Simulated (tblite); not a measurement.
# C4H11N (diethylamine) at IPEA1-xTB

Aim: the electronic atomisation energy of C4H11N (diethylamine) at IPEA1-xTB, from 4 runs. 

The calculation is run with tblite 0.8.0.

10 further runs of the same task are left out: 10 set aside as unsound or not needed.

**What was measured.**

CRC Handbook of Chemistry and Physics quotes, for the gas at 298.15 K: atomisation enthalpy 5810.1 kJ/mol.

How close the calculation comes is told below.

### Step 1. The system as given

C4H11N: 16 atoms, total charge 0, spin state singlet. SMILES: `CCNCC`. The shape is that of a PBE0-D4/def2-TZVP optimisation. This is one conformer, not always the lowest.

Bond lengths: C1–C2 1.524 Å, C2–N3 1.449 Å, N3–C4 1.448 Å, C4–C5 1.514 Å, C1–H6 1.093 Å, C1–H7 1.092 Å, C1–H8 1.094 Å, C2–H9 1.096 Å, C2–H10 1.095 Å, N3–H11 1.014 Å, C4–H12 1.096 Å, C4–H13 1.103 Å, C5–H14 1.092 Å, C5–H15 1.092 Å, C5–H16 1.094 Å. Some angles: C1–C2–N3 116.5°, C2–N3–C4 115.4°, N3–C4–C5 110.7°, C1–C2–H9 109.5°, C1–C2–H10 109.2°, N3–C2–H9 107.5°, N3–C2–H10 107.6°, C2–C1–H6 110.7°, C2–C1–H7 111.9°, C2–C1–H8 110.9°.

### Step 2. Energy and gradient at IPEA1-xTB

calc.py reads:

```python
import json
import numpy as np
from tblite.interface import Calculator
from tblite.interface import symbols_to_numbers

geometry = """
C     -1.712740    -0.492820    -1.206840
C     -0.604440    -1.273510    -0.509700
N      0.101250    -0.585120     0.552340
C      0.853390     0.582430     0.142670
C      1.608300     1.172020     1.315590
H     -2.204300    -1.110860    -1.962930
H     -1.330400     0.399090    -1.708010
H     -2.475540    -0.174780    -0.489710
H      0.140650    -1.589020    -1.248970
H     -1.021550    -2.193680    -0.088140
H     -0.543140    -0.336010     1.294140
H      1.562990     0.261850    -0.629140
H      0.231330     1.368130    -0.318190
H      2.272190     0.426980     1.758390
H      2.203880     2.033190     1.004770
H      0.918100     1.512110     2.093740
"""
lines = [l.split() for l in geometry.strip().splitlines()]
symbols = [l[0] for l in lines]
numbers = np.array(symbols_to_numbers(symbols))
positions = np.array([l[1:4] for l in lines], float) / 0.52917721

tb = Calculator("IPEA1-xTB", numbers, positions, charge=0, uhf=0)
tb.set("accuracy", 0.1)
tb.add("spin-polarization", 1.0)
wfn = tb.singlepoint()

print(f"Total energy: {wfn.get('energy') * 627.5095:.8f} kcal/mol")
eps = np.atleast_2d(wfn.get("orbital-energies")) * 27.211386
occ = np.atleast_2d(wfn.get("orbital-occupations"))
filled = occ.sum(axis=0) if eps.shape[0] == 1 else occ[0]
homo = np.nonzero(filled > 0.5)[0].max()
print("  MO   occupation   energy/eV")
for i in range(max(0, homo - 4), min(eps.shape[1], homo + 5)):
    print(f"{i + 1:4d} {filled[i]:10.4f} {eps[0, i]:12.4f}")
mu = wfn.get("dipole") * 2.541746
print(f"dipole: {np.linalg.norm(mu):.4f} D, components " + " ".join(f"{c:.4f}" for c in mu))
q = wfn.get("charges")
g = wfn.get("gradient")
print("atom     charge      dE/dx        dE/dy        dE/dz   (Eh/bohr)")
for i, s in enumerate(symbols):
    print(f"{s:<2}{i + 1:<3} {q[i]:9.4f} {g[i, 0]:12.7f} {g[i, 1]:12.7f} {g[i, 2]:12.7f}")
print(f"gradient norm {np.linalg.norm(g):.6f} Eh/bohr")
out = {k: np.asarray(wfn.get(k)).tolist() for k in ("energy", "gradient", "charges", "dipole", "orbital-energies", "orbital-occupations")}
out.update(symbols=symbols, positions=(positions * 0.529177210903).tolist())
json.dump(out, open("results.json", "w"))
```

The run is started by

```
$ python calc.py
```

Output:

```text
------------------------------------------------------------
  cycle        total energy    energy error   density error
------------------------------------------------------------
      1     -19.59557894479  -1.9920983E+01   3.4812556E-01
      2     -19.69349202998  -9.7913085E-02   1.9958077E-01
      3     -19.63621901321   5.7273017E-02   9.0009173E-02
      4     -19.71486527515  -7.8646262E-02   1.1208570E-02
      5     -19.71603396497  -1.1686898E-03   1.8339258E-03
      6     -19.71605817816  -2.4213190E-05   3.2328487E-04
      7     -19.71605869700  -5.1884248E-07   1.0360305E-04
      8     -19.71605883701  -1.4000580E-07   3.1329336E-05
      9     -19.71605883820  -1.1928947E-09   6.6036336E-06
     10     -19.71605883846  -2.6345504E-10   2.1840628E-06
     11     -19.71605883850  -3.6486369E-11   2.9581289E-07
------------------------------------------------------------

 total:                                   0.012 sec
Total energy: -12372.01422372 kcal/mol
  MO   occupation   energy/eV
  12     1.0000     -13.7315
  13     1.0000     -13.3316
  14     1.0000     -13.1918
  15     1.0000     -13.0387
  16     1.0000     -10.8067
  17     0.0000      -5.6080
  18     0.0000      -5.5226
  19     0.0000      -1.0738
  20     0.0000       2.1023
dipole: 1.6051 D, components -1.1840 0.9707 -0.4818
atom     charge      dE/dx        dE/dy        dE/dz   (Eh/bohr)
C 1     -0.0630    0.0055653   -0.0074959   -0.0019202
C 2      0.0213   -0.0042946    0.0144792    0.0090973
N 3     -0.2833    0.0016615   -0.0048275   -0.0015644
C 4      0.0236   -0.0089102   -0.0039366    0.0107920
C 5     -0.0637   -0.0006420   -0.0011333   -0.0092944
H 6      0.0203   -0.0028601    0.0019405   -0.0018496
H 7      0.0197   -0.0017343    0.0009124   -0.0010953
H 8      0.0201   -0.0019592    0.0005973   -0.0003309
H 9      0.0258    0.0012197   -0.0013772    0.0007020
H 10     0.0232    0.0015115   -0.0012413   -0.0010092
H 11     0.1558    0.0058080   -0.0025616   -0.0049737
H 12     0.0251    0.0004945   -0.0009592   -0.0010746
H 13     0.0254    0.0038258    0.0025823   -0.0025925
H 14     0.0171   -0.0000754   -0.0004369    0.0009489
H 15     0.0178    0.0002648    0.0017901    0.0021454
H 16     0.0147    0.0001248    0.0016677    0.0020192
gradient norm 0.029569 Eh/bohr
```

Run time: 0.16 s. Hardware: 1 thread of Arm Neoverse V1, shared host.

### Step 3. The C atom: a single-point energy at IPEA1-xTB

calc.py reads:

```python
# IPEA1-xTB single point
import json
import numpy as np
from tblite.interface import Calculator

symbols = ["C"]
numbers = np.array([6])
positions = np.array([
    [0.000000, 0.000000, 0.000000],
]) / 0.52917721  # angstrom to bohr

xtb = Calculator("IPEA1-xTB", numbers, positions, charge=0, uhf=2)
xtb.set("verbosity", 0)
xtb.set("accuracy", 0.1)
xtb.add("spin-polarization", 1.0)
res = xtb.singlepoint()

print(f"Energy: {res.get('energy'):.8f} Eh")
eps = np.atleast_2d(res.get("orbital-energies")) * 27.211386
occ = np.atleast_2d(res.get("orbital-occupations"))
filled = occ.sum(axis=0) if eps.shape[0] == 1 else occ[0]
homo = np.nonzero(filled > 0.5)[0].max()
print("  MO   occupation   energy/eV")
for i in range(max(0, homo - 4), min(eps.shape[1], homo + 5)):
    print(f"{i + 1:4d} {filled[i]:10.4f} {eps[0, i]:12.4f}")
mu = res.get("dipole") * 2.541746
print(f"|mu|: {np.linalg.norm(mu):.4f} D, components " + " ".join(f"{c:.4f}" for c in mu))
q = res.get("charges")
print("Charges:", " ".join(f"{s}{i + 1}={c:+.4f}" for i, (s, c) in enumerate(zip(symbols, q))))
out = {k: np.asarray(res.get(k)).tolist() for k in ("energy", "gradient", "charges", "dipole", "orbital-energies", "orbital-occupations")}
out.update(symbols=symbols, positions=(positions * 0.529177210903).tolist())
json.dump(out, open("results.json", "w"))
```

Run the same way, it converges to -1.93940 Eh (log not shown).

### Step 4. The H atom: a single-point energy at IPEA1-xTB

job.py reads:

```python
"""IPEA1-xTB single point"""
import json
import numpy as np
from tblite.interface import Calculator
from tblite.interface import symbols_to_numbers

geometry = """
H      0.000000     0.000000     0.000000
"""
lines = [l.split() for l in geometry.strip().splitlines()]
symbols = [l[0] for l in lines]
numbers = np.array(symbols_to_numbers(symbols))
positions = np.array([l[1:4] for l in lines], float) / 0.5291772

tb = Calculator("IPEA1-xTB", numbers, positions, charge=0, uhf=1)
tb.set("verbosity", 0)
tb.set("accuracy", 0.1)
tb.add("spin-polarization", 1.0)
sp = tb.singlepoint()

print(f"total energy: {sp.get('energy') * 27.211386:.8f} eV")
eps = np.atleast_2d(sp.get("orbital-energies")) * 27.211386
occ = np.atleast_2d(sp.get("orbital-occupations"))
filled = occ.sum(axis=0) if eps.shape[0] == 1 else occ[0]
homo = np.nonzero(filled > 0.5)[0].max()
print(f"HOMO {eps[0, homo]:.4f} eV")
if homo + 1 < eps.shape[1]:
    print(f"LUMO {eps[0, homo + 1]:.4f} eV, gap {eps[0, homo + 1] - eps[0, homo]:.4f} eV")
mu = sp.get("dipole") * 2.541746
print(f"Dipole moment: {np.linalg.norm(mu):.4f} D, components " + " ".join(f"{c:.4f}" for c in mu))
q = sp.get("charges")
print("Charges:", " ".join(f"{s}{i + 1}={c:+.4f}" for i, (s, c) in enumerate(zip(symbols, q))))
out = {k: np.asarray(sp.get(k)).tolist() for k in ("energy", "gradient", "charges", "dipole", "orbital-energies", "orbital-occupations")}
out.update(symbols=symbols, positions=(positions * 0.529177210903).tolist())
json.dump(out, open("results.json", "w"))
```

Run the same way, it converges to -0.42249 Eh (log not shown).

### Step 5. The N atom: a single-point energy at IPEA1-xTB

run.py reads:

```python
import json
import numpy as np
from ase import Atoms
from ase.units import Bohr
from tblite.ase import TBLite
from ase.units import kJ, mol as mol_
from ase.units import Debye

atoms = Atoms(["N"], positions=Bohr * np.array([
    [0.000000, 0.000000, 0.000000],
]))
start = atoms.get_positions()

atoms.calc = TBLite(
    method="IPEA1-xTB",
    charge=0,
    multiplicity=4,
    accuracy=0.1,
    spin_polarization=1.0,
)
print(f"E: {atoms.get_potential_energy() / (kJ / mol_):.6f} kJ/mol")
print(f"Dipole: {np.linalg.norm(atoms.get_dipole_moment()) / Debye:.4f} D")
for a, q in zip(atoms, atoms.get_charges()):
    print(f"{a.symbol}{a.index + 1} {q:+.4f}")
json.dump(dict(energy=atoms.get_potential_energy(), forces=atoms.get_forces().tolist(), dipole=atoms.get_dipole_moment().tolist(), charges=atoms.get_charges().tolist(),
               symbols=atoms.get_chemical_symbols(), start=start.tolist(), final=atoms.positions.tolist()), open("results.json", "w"))
```

Run the same way, it converges to -3.47198 Eh (log not shown).

### Step 6. Results

At IPEA1-xTB:

| quantity | value |
| --- | --- |
| molecule: total energy | -19.71606 Eh |
| molecule: dipole moment | 1.61 D |
| molecule: HOMO energy | -10.81 eV |
| molecule: LUMO energy | -5.61 eV |
| molecule: HOMO–LUMO gap | 5.20 eV |
| molecule: largest force on an atom | 0.907 eV/Å |
| C atom: total energy | -1.93940 Eh |
| C atom: dipole moment | 0.00 D |
| C atom: HOMO energy (as the program lists it) | -11.01 eV |
| C atom: LUMO energy (as the program lists it) | -4.73 eV |
| C atom: largest force on an atom | 0.000 eV/Å |
| H atom: total energy | -0.42249 Eh |
| H atom: dipole moment | 0.00 D |
| H atom: HOMO energy (as the program lists it) | -12.47 eV |
| H atom: largest force on an atom | 0.000 eV/Å |
| N atom: total energy | -3.47198 Eh |
| N atom: dipole moment | 0.00 D |
| N atom: largest force on an atom | 0.000 eV/Å |
| electronic atomisation energy | 104.468 eV |

In words: Taking the molecule apart into free atoms costs 104.47 eV (10080 kJ/mol), before zero-point energy and without spin-orbit coupling. The largest force (molecule) is 0.91 eV/Å: the shape isn't a stationary point for this species at this level. With the thermal term of GFN1-xTB and the atoms' spin-orbit lowering this is an atomisation enthalpy of 9771 kJ/mol at 298 K; the measured one is 5810 kJ/mol (CRC Handbook of Chemistry and Physics), an error of +3961 kJ/mol. Tight-binding and semi-empirical models aren't fitted to free atoms, so this value can be far from the true one. Mulliken charges (molecule) run from -0.28 on N3 to +0.16 on H11.
